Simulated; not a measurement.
# CH3I on InP (111), part 3 of 4

Aim: for InP, adsorb CH3I from several starts and take the binding apart.

DFT PBE+D3(BJ), scalar-relativistic, plane waves, PAW. Earlier steps stand in the parts before.

## Step 4: The lowest end once more, with its density

The COD entry's cell or inner coordinates are ideal or old and differ from later refinements, so a difference from it is no clean test against experiment.

Input file input.yaml:

```yaml
crystal:
  lattice:
    - [8.3347933232, 0.0, 0.0]
    - [-4.1673966616, 7.2181427532, 0.0]
    - [0.0, 0.0, 24.755131407]
  atoms:
    - { symbol: P, position: [0.5, 0.0, 0.3231653215] }
    - { symbol: P, position: [0.5, 0.5, 0.3231653215] }
    - { symbol: P, position: [0.0, 0.0, 0.3231653215] }
    - { symbol: P, position: [0.0, 0.5, 0.3231653215] }
    - { symbol: In, position: [0.1666666667, 0.8333333333, 0.3575285518] }
    - { symbol: In, position: [0.1666666667, 0.3333333333, 0.3575285518] }
    - { symbol: In, position: [0.6666666667, 0.8333333333, 0.3575285518] }
    - { symbol: In, position: [0.6666666667, 0.3333333333, 0.3575285518] }
    - { symbol: P, position: [0.6808303828, 0.8555655344, 0.4650440629] }
    - { symbol: P, position: [0.6675271952, 0.3148375057, 0.465107433] }
    - { symbol: P, position: [0.1652660202, 0.8351551804, 0.4676961485] }
    - { symbol: P, position: [0.1380243311, 0.3276038936, 0.4699709207] }
    - { symbol: In, position: [0.3425652526, 0.6680464688, 0.4856187461] }
    - { symbol: In, position: [0.3300718081, 0.179376554, 0.4819083175] }
    - { symbol: In, position: [0.8197015566, 0.654985163, 0.4833336479] }
    - { symbol: In, position: [0.8188772874, 0.1604678872, 0.5246764036] }
    - { symbol: C, position: [0.2678122936, 0.4577642491, 0.6375365063] }
    - { symbol: I, position: [0.4471565402, 0.7460165308, 0.6147809294] }
    - { symbol: H, position: [0.1907931828, 0.4562363856, 0.6733640219] }
    - { symbol: H, position: [0.1759357193, 0.3906445807, 0.6030903992] }
    - { symbol: H, position: [0.3587765311, 0.4010601453, 0.6453300756] }
    - { symbol: C, position: [0.9972406299, 1.8686457369, 0.6258710351] }
    - { symbol: I, position: [0.8633153221, 1.5731505911, 0.6096520536] }
    - { symbol: H, position: [1.0372523862, 1.8895910711, 0.6684169542] }
    - { symbol: H, position: [1.1173267034, 1.9318968208, 0.5989754597] }
    - { symbol: H, position: [0.8966028674, 1.9123485431, 0.6162945694] }
basis:
  ecutwfc: 420
kpoints:
  mp_grid: { grid: [2, 2, 1] }
hamiltonian:
  xc: pbe
  dispersion: d3bj
scf:
  occupations: { method: gaussian, width: 0.05 }
output:
  forces: true
  eigenvalues: true
  write_density: true
  volumetric_format: npy
efield:
  axis: 3
  dipole_correction: true
  ramp_width: 0.04
```

On the command line:

```console
> dft run input.yaml --threads 4 --pin off --max-ram 10240MiB --backend cpu --events-out ev --progress --plain --runs-dir out
```

Log:

```text
Warning: RAYON_NUM_THREADS=4 ignored (pool sized by the plan → 4); use --threads N
Engine: dft, x86_64-unknown-linux-gnu
Pseudopotentials: kind: paw
Pseudopotential: P, paw, valence charge 5, recommended cutoff 420 eV (normal), P.paw
Pseudopotential: In, paw, valence charge 13, recommended cutoff 420 eV (normal), In.paw
Pseudopotential: C, paw, valence charge 4, recommended cutoff 420 eV (normal), C.paw
Pseudopotential: I, paw, valence charge 17, recommended cutoff 420 eV (normal), I.paw
Pseudopotential: H, paw, valence charge 1, recommended cutoff 420 eV (normal), H.paw
Functional definition: PBE
  parameter kappa = 0.804
  parameter beta = 0.06672455060314922
  exchange = pbe_x(kappa = kappa, mu = beta*pi^2/3)
  correlation = pbe_c(beta = beta)
Crystal: 26 atoms, lattice volume = 1489.311 Å³
Basis set: ecut = 420 eV, 28991 PW (Γ), exchange–correlation on 120×120×360 points (8 copies of the dense FFT grid, shifted against one another)
Bands: 122, of which v1, the nominal top of the filled ones, is band 96 counted from 1 (95 counted from 0)
Symmetry: 1 space group operations
Space group: P1 (ITA 1), of the structure as read, at distance tolerance 1.1e-4 Å
k-points: 4
Non-local potential: P, projectors of the file, l = 0: 2, l = 1: 2, l = 2: 2
Non-local potential: In, projectors of the file, l = 0: 2, l = 1: 2, l = 2: 2, l = 3: 2
Non-local potential: C, projectors of the file, l = 0: 2, l = 1: 2, l = 2: 1
Non-local potential: I, projectors of the file, l = 0: 2, l = 1: 2, l = 2: 2, l = 3: 2
Non-local potential: H, projectors of the file, l = 0: 2, l = 1: 1
PAW form: soft (Blöchl's): semilocal exchange-correlation on the pseudo side does not see the compensation charge
PAW one-centre angular grid: P, 110 points (default); XC on 64 Gauss nodes
PAW one-centre angular grid: In, 590 points (default); XC on 64 Gauss nodes
PAW one-centre angular grid: C, 110 points (default); XC on 64 Gauss nodes
PAW one-centre angular grid: I, 590 points (default); XC on 64 Gauss nodes
PAW one-centre angular grid: H, 110 points (default); XC on 64 Gauss nodes
Initial density: superposition of atomic densities (neutral atoms: chi_scale 0, normalization atom), corrected by the library's trained network
Initial wavefunctions: pseudopotential atomic-orbital guess
Functional: x = pbe(κ = 0.804, μ = 0.2195149727645171), c = pbe(β = 0.06672455060314922)
SCF iter   1: F=—  HF=-66453.799444 eV  |F-HF|=—  |Δ(HF+E_count)|=         —  Δρ=1.85e-3  dr2=3.66e-1  ethr=1.77e-3  p=0.544 e·Å  D=6.62e-2 V/Å  ΔV_dip=-1.64 eV  dr2_dipole=1.34e-1  V_vac-E_F(+/−)=4.09/5.72 eV  ⟨swp⟩=8.0  Hψ=2308  notcnv=0  defer=56
efield: sawtooth ramp at fractional position 0.9783 (placed from the atoms, in the widest stretch of the axis that holds none; the zero of the levels goes with the place), width 0.0400; the density the first Hamiltonian is built on has a dipole p = 0.544 e·Å; the dipole correction subtracts the counter field D = 6.62e-2 V/Å, which shifts the + side's vacuum level by -1.64 eV against the − side's; the planar-averaged density in the ramp window peaks in size at 1.9e-5 e/Å³
preconditioner: auto → LDOS  [metal: Δε(μ)=0.040 eV  Ē_g=12.710 eV  σ=0.050 eV  W_gap=0.41  n_scr=188 (ndim 8)  ℏωp=12.6 eV  f_vac=0.576  D(μ)=16.01/eV (n_scr^D=64)  β→1.0]
SCF iter   2: F=—  HF=-66453.718874 eV  |F-HF|=—  |Δ(HF+E_count)|=   8.06e-2  Δρ=1.29e-3  dr2=9.08e-2  ethr=1.91e-4  p=0.895 e·Å  D=1.09e-1 V/Å  ΔV_dip=-2.69 eV  dr2_dipole=7.88e-3  V_vac-E_F(+/−)=3.19/5.88 eV  ⟨swp⟩=3.8  Hψ=766  notcnv=0  defer=71
SCF iter   3: F=—  HF=-66453.714600 eV  |F-HF|=—  |Δ(HF+E_count)|=   4.27e-3  Δρ=8.56e-4  dr2=3.62e-2  ethr=4.73e-5  p=0.841 e·Å  D=1.02e-1 V/Å  ΔV_dip=-2.53 eV  dr2_dipole=3.34e-3  V_vac-E_F(+/−)=3.37/5.90 eV  ⟨swp⟩=3.0  Hψ=904  notcnv=0  defer=71
SCF iter   4: F=—  HF=-66453.707202 eV  |F-HF|=—  |Δ(HF+E_count)|=   7.40e-3  Δρ=3.59e-4  dr2=4.80e-3  ethr=1.88e-5  p=0.891 e·Å  D=1.08e-1 V/Å  ΔV_dip=-2.68 eV  dr2_dipole=1.56e-4  V_vac-E_F(+/−)=3.23/5.91 eV  ⟨swp⟩=2.2  Hψ=835  notcnv=0  defer=71
SCF iter   5: F=—  HF=-66453.706870 eV  |F-HF|=—  |Δ(HF+E_count)|=   3.32e-4  Δρ=1.68e-4  dr2=1.26e-3  ethr=2.50e-6  p=0.893 e·Å  D=1.09e-1 V/Å  ΔV_dip=-2.69 eV  dr2_dipole=4.82e-6  V_vac-E_F(+/−)=3.23/5.92 eV  ⟨swp⟩=2.0  Hψ=950  notcnv=0  defer=71
SCF iter   6: F=—  HF=-66453.706941 eV  |F-HF|=—  |Δ(HF+E_count)|=   7.10e-5  Δρ=9.96e-5  dr2=5.64e-4  ethr=6.59e-7  p=0.893 e·Å  D=1.09e-1 V/Å  ΔV_dip=-2.69 eV  dr2_dipole=1.26e-6  V_vac-E_F(+/−)=3.23/5.92 eV  ⟨swp⟩=2.0  Hψ=539  notcnv=0  defer=71
SCF iter   7: F=—  HF=-66453.706904 eV  |F-HF|=—  |Δ(HF+E_count)|=   3.65e-5  Δρ=6.00e-5  dr2=1.78e-4  ethr=2.93e-7  p=0.895 e·Å  D=1.09e-1 V/Å  ΔV_dip=-2.69 eV  dr2_dipole=2.12e-6  V_vac-E_F(+/−)=3.23/5.92 eV  ⟨swp⟩=2.0  Hψ=554  notcnv=0  defer=71
SCF iter   8: F=—  HF=-66453.706868 eV  |F-HF|=—  |Δ(HF+E_count)|=   3.65e-5  Δρ=3.35e-5  dr2=5.61e-5  ethr=9.25e-8  p=0.895 e·Å  D=1.09e-1 V/Å  ΔV_dip=-2.69 eV  dr2_dipole=6.36e-9  V_vac-E_F(+/−)=3.23/5.92 eV  ⟨swp⟩=2.0  Hψ=546  notcnv=0  defer=71
SCF iter   9: F=—  HF=-66453.706491 eV  |F-HF|=—  |Δ(HF+E_count)|=   3.76e-4  Δρ=2.22e-5  dr2=2.54e-5  ethr=2.92e-8  p=0.895 e·Å  D=1.09e-1 V/Å  ΔV_dip=-2.69 eV  dr2_dipole=3.99e-7  V_vac-E_F(+/−)=3.23/5.92 eV  ⟨swp⟩=2.0  Hψ=544  notcnv=0  defer=71
SCF iter  10: F=—  HF=-66453.706492 eV  |F-HF|=—  |Δ(HF+E_count)|=   1.52e-7  Δρ=1.45e-5  dr2=1.47e-5  ethr=1.32e-8  p=0.895 e·Å  D=1.09e-1 V/Å  ΔV_dip=-2.69 eV  dr2_dipole=8.96e-7  V_vac-E_F(+/−)=3.23/5.92 eV  ⟨swp⟩=2.0  Hψ=535  notcnv=0  defer=71
SCF iter  11: F=—  HF=-66453.706491 eV  |F-HF|=—  |Δ(HF+E_count)|=   8.76e-7  Δρ=8.14e-6  dr2=5.67e-6  ethr=7.64e-9  p=0.895 e·Å  D=1.09e-1 V/Å  ΔV_dip=-2.69 eV  dr2_dipole=6.79e-7  V_vac-E_F(+/−)=3.23/5.92 eV  ⟨swp⟩=2.0  Hψ=679  notcnv=0  defer=71
SCF iter  12: F=—  HF=-66453.706490 eV  |F-HF|=—  |Δ(HF+E_count)|=   2.88e-7  Δρ=5.17e-6  dr2=1.91e-6  ethr=2.95e-9  p=0.895 e·Å  D=1.09e-1 V/Å  ΔV_dip=-2.69 eV  dr2_dipole=3.07e-7  V_vac-E_F(+/−)=3.23/5.92 eV  ⟨swp⟩=2.0  Hψ=538  notcnv=0  defer=71
SCF iter  13: F=—  HF=-66453.706490 eV  |F-HF|=—  |Δ(HF+E_count)|=   6.45e-8  Δρ=3.15e-6  dr2=8.66e-7  ethr=9.97e-10  p=0.895 e·Å  D=1.09e-1 V/Å  ΔV_dip=-2.69 eV  dr2_dipole=1.41e-7  V_vac-E_F(+/−)=3.23/5.92 eV  ⟨swp⟩=2.0  Hψ=726  notcnv=0  defer=71
SCF iter  14: F=—  HF=-66453.706490 eV  |F-HF|=—  |Δ(HF+E_count)|=   6.61e-8  Δρ=1.87e-6  dr2=1.71e-7  ethr=4.51e-10  p=0.895 e·Å  D=1.09e-1 V/Å  ΔV_dip=-2.69 eV  dr2_dipole=2.04e-8  V_vac-E_F(+/−)=3.23/5.92 eV  ⟨swp⟩=2.0  Hψ=537  notcnv=0  defer=71
SCF iter  15: F=-66453.706490 eV  HF=-66453.706491 eV  |F-HF|=1.69e-8  |Δ(HF+E_count)|=   2.41e-8  Δρ=9.87e-7  dr2=5.74e-8  ethr=5.21e-11  p=0.895 e·Å  D=1.09e-1 V/Å  ΔV_dip=-2.69 eV  dr2_dipole=6.00e-9  V_vac-E_F(+/−)=3.23/5.92 eV  ⟨swp⟩=21.2  Hψ=3538  notcnv=0
SCF 1 converged in 15 iterations: F = -66453.706490 eV  dr2 = 5.74e-8
SCF converged after 15 iterations
Free energy (F): -66453.706490 eV
Harris-Foulkes:  -66453.706491 eV  (|F-HF|=1.69e-8)
Internal energy: -66453.684609 eV  (E = F + TS)
E sigma→0 (E₀):  -66453.695550 eV
Entropy (-TS):   -0.021881 eV (-0.842 meV/atom)
Fermi energy:    -0.416893 eV
Dipole field:    D = 0.108745 V/Å  (p = 0.895018 e·Å, saw-weighted, corrected)
Work function:   Φ+ = 3.2283 eV   Φ− = 5.9203 eV
Levels:          The Fermi level and band energies are counted from a zero that moves with the ramp; work functions are not
--- Per-component energies (eV) ---
  E_band       = -2646.519908
  E_kinetic    = 3126.732084
  E_local      = -106563.760456  (includes V_loc(G=0)·N_el)
  E_nonlocal   = 3091.397106
  E_hartree    = 51364.555992
  E_xc         = -2608.605429
  E_vxc        = -1709.692939  (∫ρ·V_xc dr)
  E_paw        = -47627.683320  (= ΣΔE_a)
  E_vpaw       = -3336.326184  (= ΣTr[D̂ρ^β])
  E_aug_tail   = -0.007885  (compensation charges beyond the density's cutoff)
  E_efield     = 0.048664  (sawtooth field / dipole correction)
  E_vefield    = 16.024452  (∫n·V_field dr)
  E_ewald      = 32767.945783
  E_disp       = -4.307149  (pairwise vdW)
  E_smearing   = -0.021881  (= −TS)
  E_closure    = -0.000000  (closes the sum)
  Σ components = -66453.706490   (vs F -66453.706490, Δ=0.00e0)
--- Forces (eV/Å), atoms counted from 1 ---
  atom   1  P     -0.04745139    -0.05490309    -0.04387162
  atom   2  P     -0.00176246    -0.00009012     0.18638757
  atom   3  P      0.07830643     0.04366741    -0.03896245
  atom   4  P      0.00456559     0.03721078    -0.03110022
  atom   5  In     0.00323360     0.00721485    -0.01182243
  atom   6  In    -0.17691960    -0.09563704     0.08552201
  atom   7  In    -0.00133084     0.17348505    -0.05342895
  atom   8  In     0.13944908    -0.10765347    -0.09863249
  atom   9  P     -0.00033174    -0.00023383     0.00312089
  atom  10  P      0.00032275     0.00137433     0.00430459
  atom  11  P     -0.00036107     0.00178744     0.00082090
  atom  12  P     -0.00028902     0.00014596    -0.00185245
  atom  13  In    -0.00057626    -0.00040560     0.00436380
  atom  14  In     0.00068799    -0.00178020     0.00036536
  atom  15  In     0.00308200    -0.00156227     0.00625880
  atom  16  In     0.00111881     0.00191579     0.00256107
  atom  17  C      0.00222658    -0.00077999     0.00240898
  atom  18  I      0.00531850    -0.00490823    -0.00391483
  atom  19  H      0.00144205    -0.00094946    -0.00417295
  atom  20  H     -0.00085529    -0.00447102     0.00188079
  atom  21  H     -0.00555025     0.00802763    -0.00202910
  atom  22  C      0.00120169     0.00116664     0.02181593
  atom  23  I     -0.01325899    -0.00015230    -0.00657379
  atom  24  H      0.00075488    -0.00219035    -0.01530844
  atom  25  H      0.00160514     0.00889019    -0.00241245
  atom  26  H      0.00536829    -0.00917533    -0.00574887
  max |Σ_I F_I| component: 2.04e-5 eV/Å
--- Band table (eV) ---
  k-point 0: bands = ["-46.9451", "-46.9239", "-46.8813", "-46.8596", "-46.8399", "-46.8175", "-46.6151", "-46.6139", "-46.5896", "-46.5883", "-15.7921", "-15.6589", "-15.3894", "-15.3787", "-15.3492", "-15.3434", "-15.2600", "-15.2531", "-15.2462", "-15.2362", "-15.2186", "-15.2129", "-15.1879", "-15.1772", "-15.1760", "-15.1603", "-15.1116", "-14.6886", "-14.6804", "-14.5903", "-14.5833", "-14.5688", "-14.4558", "-14.4531", "-14.4493", "-14.4110", "-14.3384", "-14.3346", "-14.3282", "-14.3233", "-14.3110", "-14.3017", "-14.2946", "-14.2904", "-14.2479", "-14.2415", "-14.2350", "-14.2265", "-14.2209", "-14.1929", "-14.1825", "-14.1810", "-13.1280", "-13.0948", "-11.5918", "-10.3718", "-10.2954", "-10.2664", "-10.2286", "-9.1842", "-9.1190", "-9.1067", "-7.7445", "-7.6958", "-7.6222", "-7.5556", "-6.5315", "-6.4712", "-6.3283", "-5.9638", "-5.8561", "-5.5365", "-5.5291", "-5.4902", "-4.8473", "-3.8172", "-3.7484", "-3.6429", "-3.1831", "-2.8715", "-2.7097", "-2.7038", "-2.5999", "-2.5229", "-2.4791", "-2.0557", "-1.5343", "-1.5246", "-1.5114", "-1.4408", "-1.4202", "-1.1084", "-0.9328", "-0.9039", "-0.3923", "-0.3530", "-0.3518", "0.2765", "0.6594", "0.7487", "0.9120", "1.1463", "1.2320", "1.3615", "1.3955", "1.7847", "1.8344", "2.1141", "2.2600", "2.3010", "2.5759", "3.0879", "3.2043", "3.2825", "3.5512", "3.6938", "3.7180", "3.8911", "3.9883", "4.0705", "4.2986", "4.4243"]
  k-point 1: bands = ["-46.9451", "-46.9239", "-46.8813", "-46.8596", "-46.8399", "-46.8175", "-46.6151", "-46.6139", "-46.5896", "-46.5883", "-15.7811", "-15.6700", "-15.3827", "-15.3609", "-15.3449", "-15.3310", "-15.2748", "-15.2573", "-15.2550", "-15.2312", "-15.2208", "-15.2034", "-15.1919", "-15.1843", "-15.1784", "-15.1600", "-15.1252", "-14.6887", "-14.6802", "-14.5901", "-14.5836", "-14.5690", "-14.4417", "-14.4341", "-14.4283", "-14.4161", "-14.3448", "-14.3360", "-14.3284", "-14.3239", "-14.3157", "-14.3043", "-14.2996", "-14.2952", "-14.2472", "-14.2396", "-14.2267", "-14.2255", "-14.2222", "-14.2102", "-14.1935", "-14.1896", "-13.1638", "-13.0625", "-11.1069", "-11.0305", "-10.3329", "-10.2815", "-9.8747", "-9.8315", "-9.1641", "-9.1210", "-7.7787", "-7.6805", "-7.6322", "-7.5094", "-6.2827", "-6.0819", "-5.9272", "-5.8566", "-5.2467", "-5.1960", "-5.1177", "-5.0175", "-4.1753", "-3.9771", "-3.8701", "-3.8649", "-3.6892", "-3.5570", "-3.4391", "-3.1030", "-2.8071", "-2.6348", "-2.5610", "-2.5085", "-2.4815", "-2.3514", "-2.1799", "-2.0416", "-1.4173", "-1.0364", "-0.9891", "-0.9337", "-0.7281", "-0.6324", "-0.4761", "0.7013", "0.9662", "1.2009", "1.2983", "1.4475", "1.7055", "1.9699", "2.2610", "2.4629", "2.7436", "2.8726", "3.0029", "3.0508", "3.1452", "3.3183", "3.4650", "3.6306", "3.6970", "3.8927", "3.9390", "4.0014", "4.0965", "4.1644", "4.2505", "4.3685"]
  k-point 2: bands = ["-46.9451", "-46.9239", "-46.8813", "-46.8596", "-46.8399", "-46.8175", "-46.6151", "-46.6139", "-46.5896", "-46.5883", "-15.7412", "-15.7112", "-15.3841", "-15.3630", "-15.3407", "-15.3351", "-15.2663", "-15.2597", "-15.2529", "-15.2371", "-15.2219", "-15.2054", "-15.1911", "-15.1814", "-15.1737", "-15.1630", "-15.1274", "-14.6893", "-14.6791", "-14.5898", "-14.5840", "-14.5689", "-14.4398", "-14.4376", "-14.4265", "-14.4162", "-14.3448", "-14.3358", "-14.3329", "-14.3201", "-14.3134", "-14.3040", "-14.2993", "-14.2983", "-14.2434", "-14.2370", "-14.2342", "-14.2321", "-14.2165", "-14.2051", "-14.1943", "-14.1915", "-13.1201", "-13.1062", "-11.0915", "-11.0545", "-10.3347", "-10.2678", "-9.8750", "-9.8326", "-9.1745", "-9.1113", "-7.7013", "-7.6588", "-7.6201", "-7.5866", "-6.2337", "-6.0808", "-6.0119", "-5.8815", "-5.2414", "-5.2176", "-5.1432", "-4.9106", "-4.2176", "-3.9535", "-3.8825", "-3.7339", "-3.6325", "-3.6046", "-3.4912", "-3.3435", "-2.7868", "-2.6885", "-2.5978", "-2.4948", "-2.4398", "-2.3248", "-2.2123", "-2.0146", "-1.3500", "-1.0284", "-0.9971", "-0.9894", "-0.7396", "-0.6197", "-0.3868", "0.6374", "0.9510", "1.2358", "1.3393", "1.5144", "1.6930", "1.8266", "2.4688", "2.5851", "2.6914", "2.8307", "2.9770", "3.0440", "3.0801", "3.3965", "3.5354", "3.7545", "3.8571", "3.8958", "3.9548", "4.0716", "4.1498", "4.1998", "4.2242", "4.4751"]
  k-point 3: bands = ["-46.9451", "-46.9239", "-46.8813", "-46.8596", "-46.8399", "-46.8175", "-46.6151", "-46.6139", "-46.5896", "-46.5883", "-15.7350", "-15.7176", "-15.3861", "-15.3609", "-15.3403", "-15.3362", "-15.2640", "-15.2625", "-15.2482", "-15.2392", "-15.2222", "-15.2086", "-15.1915", "-15.1777", "-15.1707", "-15.1664", "-15.1283", "-14.6872", "-14.6813", "-14.5908", "-14.5832", "-14.5689", "-14.4399", "-14.4366", "-14.4263", "-14.4174", "-14.3461", "-14.3373", "-14.3298", "-14.3192", "-14.3146", "-14.3038", "-14.3005", "-14.2969", "-14.2456", "-14.2373", "-14.2325", "-14.2294", "-14.2182", "-14.2060", "-14.1942", "-14.1910", "-13.1318", "-13.0939", "-11.1170", "-11.0244", "-10.3198", "-10.2894", "-9.8719", "-9.8359", "-9.1594", "-9.1238", "-7.6960", "-7.6614", "-7.6180", "-7.5938", "-6.2355", "-6.0758", "-6.0004", "-5.9211", "-5.2621", "-5.1933", "-5.0869", "-4.9218", "-4.2472", "-3.9592", "-3.8312", "-3.7243", "-3.6886", "-3.5933", "-3.4553", "-3.3844", "-2.7615", "-2.6505", "-2.6176", "-2.5055", "-2.4612", "-2.3793", "-2.2205", "-2.0047", "-1.3259", "-1.0285", "-0.9949", "-0.9507", "-0.7298", "-0.6286", "-0.4203", "0.6751", "1.0085", "1.1255", "1.4381", "1.4693", "1.7395", "1.9501", "2.4463", "2.5358", "2.7532", "2.7861", "2.8126", "3.0038", "3.0864", "3.2693", "3.5369", "3.7764", "3.8225", "3.9384", "4.0053", "4.0593", "4.0810", "4.2387", "4.2736", "4.4841"]
```

Run time: 7.3 s. Hardware: 4 threads of AMD EPYC 9R45 (Zen 5), shared host; peak memory 4 GiB.

From the log: work function 3.23 eV (top face), 5.92 eV (bottom face); dipole along +c 0.895 e·Å per cell.

Plane-averaged electrostatic potential energy of an electron across the slab, counted from the Fermi level:

(z (Å), V (eV)): (2.20, 5.92), (2.75, 5.92), (3.03, 5.92), (3.58, 5.92), (3.85, 5.92), (4.40, 5.92), (4.68, 5.92), (5.23, 5.91), (5.50, 5.89), (6.05, 5.78), (6.33, 5.62), (6.88, 4.52), (7.15, 2.95), (7.70, -4.54), (7.98, -7.84), (8.53, -9.23), (8.80, -7.33), (9.35, -3.17), (9.63, -0.15), (10.18, 2.83), (10.45, 2.52), (11.00, -2.92), (11.28, -8.04), (11.83, -11.60), (12.10, -9.08), (12.65, -3.40), (12.93, -1.19), (13.48, 1.05), (13.75, 1.81), (14.30, 0.97), (14.58, -0.29), (15.13, -1.64), (15.40, -2.47), (15.95, -1.38), (16.23, 0.80), (16.78, 2.28), (17.05, 2.87), (17.60, 3.17), (17.88, 3.20), (18.43, 3.22), (18.70, 3.23), (19.25, 3.23), (19.53, 3.23), (20.08, 3.23), (20.35, 3.23), (20.90, 3.23), (21.18, 3.23), (21.73, 3.23), (22.00, 3.23), (22.55, 3.23)

Density in a lattice plane of the grid's cell (edges 8.33 and 24.76 Å, at 0.176 of the third edge), which holds In and P and H. It is the smooth density of the valence electrons, not physical close to the nuclei.

Ten even steps from ' ' (0.00 e/Å³) to '@' (7.08 e/Å³):
```
                
                
                
                
                
                
                
      ..        
                
                
                
                
    ::@@    ::@@
                
                
                
                
                
                
                
```
Columns run along the first of these edges and rows up along the second, over one cell in 8 and 20 even steps from the bottom left corner. Atoms in the plane (fractional): In at (0.83, 0.36), In at (0.33, 0.36), P at (0.84, 0.47), H at (0.46, 0.67), H at (0.39, 0.60).

(Continued in part 4 of 4.)
